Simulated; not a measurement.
# Si3H6S: one molecule under many settings, part 2 of 2

Gaussian basis; the settings change from run to run. Earlier steps stand in the parts before.

**7. B3LYP/def2-SVPD**

This run has D4 dispersion.

File in.yaml:

```yaml
crystal:
  periodic: [false, false, false]
  atoms:
    - {symbol: Si, position_ang: [-1.249601, 1.477316, 0.091448]}
    - {symbol: Si, position_ang: [0.115799, -0.171120, -0.822253]}
    - {symbol: Si, position_ang: [1.506274, -1.385484, 0.464847]}
    - {symbol: S, position_ang: [-0.383436, -2.176434, -0.169400]}
    - {symbol: H, position_ang: [-2.625566, 1.387490, -0.465073]}
    - {symbol: H, position_ang: [-0.695597, 2.825422, -0.207348]}
    - {symbol: H, position_ang: [-1.294841, 1.272107, 1.561662]}
    - {symbol: H, position_ang: [0.377081, -0.062563, -2.281498]}
    - {symbol: H, position_ang: [1.636662, -1.146653, 1.921520]}
    - {symbol: H, position_ang: [2.696325, -2.071182, -0.090905]}
basis:
  gaussian: {orbitals: def2-SVPD}
hamiltonian: {xc: {name: B3LYP}, dispersion: d4}
output: {forces: true}
```

Run with:

```
$ dft run in.yaml --threads 2 --pin off --events-out ev --progress --plain --max-ram 4352MiB
```

What it wrote, shortened:

```text
Functional definition: B3LYP
  name "B3LYP"
  cite "Stephens, Devlin, Chabalowski & Frisch, J. Phys. Chem. 98, 11623 (1994) doi:10.1021/j100096a001"
  cite "Becke, Phys. Rev. A 38, 3098 (1988) doi:10.1103/PhysRevA.38.3098"
  cite "Lee, Yang & Parr, Phys. Rev. B 37, 785 (1988) doi:10.1103/PhysRevB.37.785"
  cite "Vosko, Wilk & Nusair, Can. J. Phys. 58, 1200 (1980) doi:10.1139/p80-159"
[...]
1409 factors; integrals over basis functions are off by at most 9.5e-4 eV
[...]
mean field -34557.99235977 eV, -1269.9827949730 hartree, gradient 3.2e-5 eV, S^2 0.000000; 0 other end points of the search recorded, 0 dependent functions left out
[...]
reference -34557.99268037 eV, -1269.9828067547 hartree; 32, 32 occupied and 115, 115 virtual orbitals, 1409 factors
Total energy: -34558.48439272 eV, -1270.0008768502 hartree
Atom 0 at    -1.249601     1.477316     0.091448 Å, force    -0.037185     0.036590     0.029260 eV/Å
Atom 1 at     0.115799    -0.171120    -0.822253 Å, force     0.060638     0.436797    -0.245116 eV/Å
Atom 2 at     1.506274    -1.385484     0.464847 Å, force     0.524456     0.097728     0.230862 eV/Å
Atom 3 at    -0.383436    -2.176434    -0.169400 Å, force    -0.552865    -0.614381    -0.011652 eV/Å
Atom 4 at    -2.625566     1.387490    -0.465073 Å, force    -0.067266    -0.003679    -0.027091 eV/Å
Atom 5 at    -0.695597     2.825422    -0.207348 Å, force     0.023357     0.072913    -0.013500 eV/Å
Atom 6 at    -1.294841     1.272107     1.561662 Å, force    -0.005549    -0.003972     0.070805 eV/Å
Atom 7 at     0.377081    -0.062563    -2.281498 Å, force     0.009212    -0.000223    -0.066844 eV/Å
Atom 8 at     1.636662    -1.146653     1.921520 Å, force    -0.000430     0.009993     0.061011 eV/Å
Atom 9 at     2.696325    -2.071182    -0.090905 Å, force     0.045632    -0.031764    -0.027734 eV/Å
Dipole moment:     0.178049     0.284190     0.010483 e Å
```

It took 5 s on 2 threads of Arm Neoverse V1, shared host; peak memory 0.39 GiB.

Largest force 0.827 eV/Å, dipole 1.61 D.

**8. revPBE/aug-cc-pVDZ**

This run has charge +1, multiplicity 2, coordinates scaled by 1.05, a grid of angular degree 47, D3(BJ) with three-body dispersion, the search for lower states set to light.

File in.yaml:

```yaml
crystal:
  periodic: [false, false, false]
  atoms:
    - {symbol: Si, position_ang: [-1.312081, 1.551182, 0.096021]}
    - {symbol: Si, position_ang: [0.121589, -0.179676, -0.863365]}
    - {symbol: Si, position_ang: [1.581588, -1.454758, 0.488089]}
    - {symbol: S, position_ang: [-0.402608, -2.285256, -0.177870]}
    - {symbol: H, position_ang: [-2.756845, 1.456865, -0.488327]}
    - {symbol: H, position_ang: [-0.730377, 2.966693, -0.217716]}
    - {symbol: H, position_ang: [-1.359583, 1.335713, 1.639745]}
    - {symbol: H, position_ang: [0.395935, -0.065691, -2.395573]}
    - {symbol: H, position_ang: [1.718495, -1.203985, 2.017596]}
    - {symbol: H, position_ang: [2.831142, -2.174741, -0.095450]}
basis:
  gaussian: {orbitals: aug-cc-pVDZ, final_grid: {core_spheres: 20, valence_spheres: 16, degree: 47}}
total_charge: 1
magnetization: {spin_polarized: true, initial_magnetization: 1}
hamiltonian: {xc: {name: revPBE}, dispersion: d3bjatm}
scf: {lower_state_search: light}
```

The command is unchanged.

What it wrote:

```text
Functional definition: revPBE
  name "revPBE"
  cite "Zhang & Yang, Phys. Rev. Lett. 80, 890 (1998) doi:10.1103/PhysRevLett.80.890"
  cite "Perdew, Burke & Ernzerhof, Phys. Rev. Lett. 77, 3865 (1996) doi:10.1103/PhysRevLett.77.3865"
  parameter kappa = 1.245
  parameter beta = 0.06672455060314922
  exchange = pbe_x(kappa = kappa, mu = beta*pi^2/3)
  correlation = pbe_c(beta = beta)
1711 factors; their error is unknown
mean field evaluation 1: about -34548.1921 eV, gradient 1.9e1 eV
mean field evaluation 2: about -34545.3633 eV, gradient 2.7e1 eV
mean field evaluation 4: about -34550.7076 eV, gradient 6.9e0 eV
mean field evaluation 8: about -34551.0890 eV, gradient 2.3e-1 eV
mean field evaluation 16: about -34550.9864 eV, gradient 1.5e-3 eV
mean field evaluation 32: about -34546.2459 eV, gradient 1.3e1 eV
mean field -34550.98641899 eV, -1269.7253313981 hartree, gradient 2.0e-5 eV, S^2 0.753026; 6 other end points of the search recorded, 0 dependent functions left out
reference -34550.98651187 eV, -1269.7253348116 hartree; 32, 31 occupied and 130, 131 virtual orbitals, 1711 factors
Total energy: -34551.62852279 eV, -1269.7489282777 hartree
```

Run time: 30 s. Hardware: 2 threads of Arm Neoverse V1, shared host; peak memory 0.66 GiB.

⟨S²⟩ 0.753.

**9. B97M-V/6-31G**

Options: charge +1, multiplicity 2, high accuracy, the search for lower states set to full.

File in.yaml:

```yaml
crystal:
  periodic: [false, false, false]
  atoms:
    - {symbol: Si, position_ang: [-1.249601, 1.477316, 0.091448]}
    - {symbol: Si, position_ang: [0.115799, -0.171120, -0.822253]}
    - {symbol: Si, position_ang: [1.506274, -1.385484, 0.464847]}
    - {symbol: S, position_ang: [-0.383436, -2.176434, -0.169400]}
    - {symbol: H, position_ang: [-2.625566, 1.387490, -0.465073]}
    - {symbol: H, position_ang: [-0.695597, 2.825422, -0.207348]}
    - {symbol: H, position_ang: [-1.294841, 1.272107, 1.561662]}
    - {symbol: H, position_ang: [0.377081, -0.062563, -2.281498]}
    - {symbol: H, position_ang: [1.636662, -1.146653, 1.921520]}
    - {symbol: H, position_ang: [2.696325, -2.071182, -0.090905]}
basis:
  gaussian: {orbitals: 6-31G}
total_charge: 1
magnetization: {spin_polarized: true, initial_magnetization: 1}
hamiltonian: {xc: {name: B97M-V}}
accuracy: high
scf: {lower_state_search: full}
output: {forces: true}
```

The command is unchanged.

What it wrote, shortened:

```text
Functional definition: B97M-V
  name "B97M-V"
  cite "Mardirossian & Head-Gordon, J. Chem. Phys. 142, 074111 (2015) doi:10.1063/1.4907719"
  cite "Becke, J. Chem. Phys. 107, 8554 (1997) doi:10.1063/1.475007"
  cite "Vydrov & Van Voorhis, J. Chem. Phys. 133, 244103 (2010) doi:10.1063/1.3521275"
  # Of w^i u^j: cxij and so on, Table III.
[...]
  gx(w, u) = cx00 + cx01*u + cx02*u^2 + (cx10 + cx11*u)*w
  gss(w, u) = css00 + css02*u^2 + css10*w + (css32*w^3 + css42*w^4)*u^2
  gos(w, u) = cos00 + cos01*u + cos03*u^3 + cos10*w + cos32*w^3*u^2
[...]
      + integral(e_c_pw_mod_opposite_spin*gos(b97_w_opposite, b97_u_opposite)) + vv10(b, c)
1562 factors; integrals over basis functions are off by at most 3.4e-9 eV
[...]
mean field -34543.79678340 eV, -1269.4611171634 hartree, gradient 1.9e-8 eV, S^2 0.752383; 11 other end points of the search recorded, 0 dependent functions left out
[...]
Atom 0 at    -1.249601     1.477316     0.091448 Å, force    -0.684264     0.928874     0.639168 eV/Å
Atom 1 at     0.115799    -0.171120    -0.822253 Å, force     0.513097     2.094355    -0.989883 eV/Å
Atom 2 at     1.506274    -1.385484     0.464847 Å, force     3.009454     0.892839     1.277499 eV/Å
Atom 3 at    -0.383436    -2.176434    -0.169400 Å, force    -2.636242    -3.048205    -0.506906 eV/Å
Atom 4 at    -2.625566     1.387490    -0.465073 Å, force    -0.057863    -0.282197    -0.222802 eV/Å
Atom 5 at    -0.695597     2.825422    -0.207348 Å, force     0.315821    -0.045856    -0.159568 eV/Å
Atom 6 at    -1.294841     1.272107     1.561662 Å, force     0.102159    -0.167364     0.147986 eV/Å
Atom 7 at     0.377081    -0.062563    -2.281498 Å, force    -0.222498    -0.210473    -0.198526 eV/Å
Atom 8 at     1.636662    -1.146653     1.921520 Å, force    -0.243990     0.156331     0.132526 eV/Å
Atom 9 at     2.696325    -2.071182    -0.090905 Å, force    -0.095675    -0.318303    -0.119493 eV/Å
Dipole moment:     0.295133     0.109548     0.014329 e Å
```

Wall time 3.4 min (2 threads of Arm Neoverse V1, shared host); peak memory 1 GiB.

Largest force 4.062 eV/Å, ⟨S²⟩ 0.752.

**10. r2SCAN/STO-3G**

This run has multiplicity 3, atoms shaken by 0.15 Å, a grid of angular degree 11.

File in.yaml:

```yaml
crystal:
  periodic: [false, false, false]
  atoms:
    - {symbol: Si, position_ang: [-1.254014, 1.445901, 0.218038]}
    - {symbol: Si, position_ang: [0.198560, -0.128311, -0.716663]}
    - {symbol: Si, position_ang: [1.528332, -1.478544, 0.683825]}
    - {symbol: S, position_ang: [-0.298150, -2.214997, 0.050491]}
    - {symbol: H, position_ang: [-2.722758, 1.508793, -0.138126]}
    - {symbol: H, position_ang: [-0.919713, 3.105420, -0.048359]}
    - {symbol: H, position_ang: [-1.110478, 1.356683, 1.554766]}
    - {symbol: H, position_ang: [0.252606, -0.146050, -2.365796]}
    - {symbol: H, position_ang: [1.499630, -1.267913, 1.621013]}
    - {symbol: H, position_ang: [3.022275, -2.025722, 0.040161]}
basis:
  gaussian: {orbitals: STO-3G, final_grid: {core_spheres: 5, valence_spheres: 4, degree: 11}}
magnetization: {spin_polarized: true, initial_magnetization: 2}
hamiltonian: {xc: {name: r2SCAN}}
output: {forces: true}
```

Launched as before.

What it wrote, shortened:

```text
Functional definition: r2SCAN
  name "r2SCAN"
  cite "Furness, Kaplan, Ning, Perdew & Sun, J. Phys. Chem. Lett. 11, 8208 (2020) doi:10.1021/acs.jpclett.0c02405"
  cite "Furness, Kaplan, Ning, Perdew & Sun, J. Phys. Chem. Lett. 11, 9248 (2020) doi:10.1021/acs.jpclett.0c03077"
  parent r2scan
[...]
464 factors; integrals over basis functions are off by at most 2.9e-5 eV
[...]
mean field -34156.79962040 eV, -1255.2392337395 hartree, gradient 1.2e-5 eV, S^2 2.004827; 6 other end points of the search recorded, 0 dependent functions left out
[...]
reference -34156.79963995 eV, -1255.2392344577 hartree; 33, 31 occupied and 9, 11 virtual orbitals, 464 factors
Total energy: -34156.79963995 eV, -1255.2392344577 hartree
Atom 0 at    -1.254014     1.445901     0.218038 Å, force    -1.068138     4.220689    -4.175761 eV/Å
Atom 1 at     0.198560    -0.128311    -0.716663 Å, force    -1.967955     2.565275    -4.316651 eV/Å
Atom 2 at     1.528332    -1.478544     0.683825 Å, force     6.927096   -11.003098   -33.817808 eV/Å
Atom 3 at    -0.298150    -2.214997     0.050491 Å, force    -0.123431     1.190437    -1.222356 eV/Å
Atom 4 at    -2.722758     1.508793    -0.138126 Å, force     1.037361    -0.457980     0.473657 eV/Å
Atom 5 at    -0.919713     3.105420    -0.048359 Å, force    -0.245049    -4.040806     0.428384 eV/Å
Atom 6 at    -1.110478     1.356683     1.554766 Å, force     0.041743    -0.384904     3.138206 eV/Å
Atom 7 at     0.252606    -0.146050    -2.365796 Å, force    -0.722789    -0.515585     2.311044 eV/Å
Atom 8 at     1.499630    -1.267913     1.621013 Å, force    -0.396590     7.558312    35.515429 eV/Å
Atom 9 at     3.022275    -2.025722     0.040161 Å, force    -3.482247     0.867660     1.665856 eV/Å
Dipole moment:     0.183644    -0.227726     0.059349 e Å
```

Wall time 4.4 s (2 threads of Arm Neoverse V1, shared host).

Largest force 36.313 eV/Å, dipole 1.43 D, ⟨S²⟩ 2.005.

**11. All runs side by side**

```tsv
level	charge	multiplicity	geometry	functions	energy (eV)	time
MP2/aug-cc-pVTZ	0	1	relaxed	338	-34522.615	21 s
B3LYP5/def2-TZVPD	0	1	relaxed	229	-34563.346	3.8 s
wPBEh/aug-cc-pVDZ	0	1	shaken	162	-34554.334	6 s
PBE0/cc-pVDZ	0	1	relaxed	102	-34623.337	3.4 s
LC-wPBE/def2-mTZVPP	0	1	relaxed	138	-34556.490	3 s
B3LYP/def2-SVPD	0	1	relaxed	147	-34558.484	5 s
revPBE/aug-cc-pVDZ	1	2	scaled	162	-34551.629	30 s
B97M-V/6-31G	1	2	relaxed	64	-34543.797	3.4 min
r2SCAN/STO-3G	0	3	shaken	42	-34156.800	4.4 s
```

**12. Outcome**

The summary covers parts 1 to 2.

```
                                         quantity                     value
                                             runs                         9
                                         quickest  LC-wPBE/def2-mTZVPP, 3 s
                                          slowest     B97M-V/6-31G, 3.4 min
spread of total energies, same state and geometry                  100.7 eV
                  dipole, same state and geometry            1.51 to 1.61 D
```

B97M-V/6-31G took 70 times as long as LC-wPBE/def2-mTZVPP. The jobs differ in tasks and options as well as level. Total energies at one charge and spin differ by 101 eV between levels, so only differences within one level mean anything. Some of these runs are scalar-relativistic and others not, which shifts the totals of all-electron atoms past neon by eV; core potentials, where a basis has them, take the core out of the total altogether. At the PBE0-D4/def2-TZVP geometry and in the same state, runs without warnings or point charges leave forces up to 0.83 eV/Å (B3LYP/def2-SVPD). At that geometry and state the dipole changes by 7 % between the lowest and highest value.
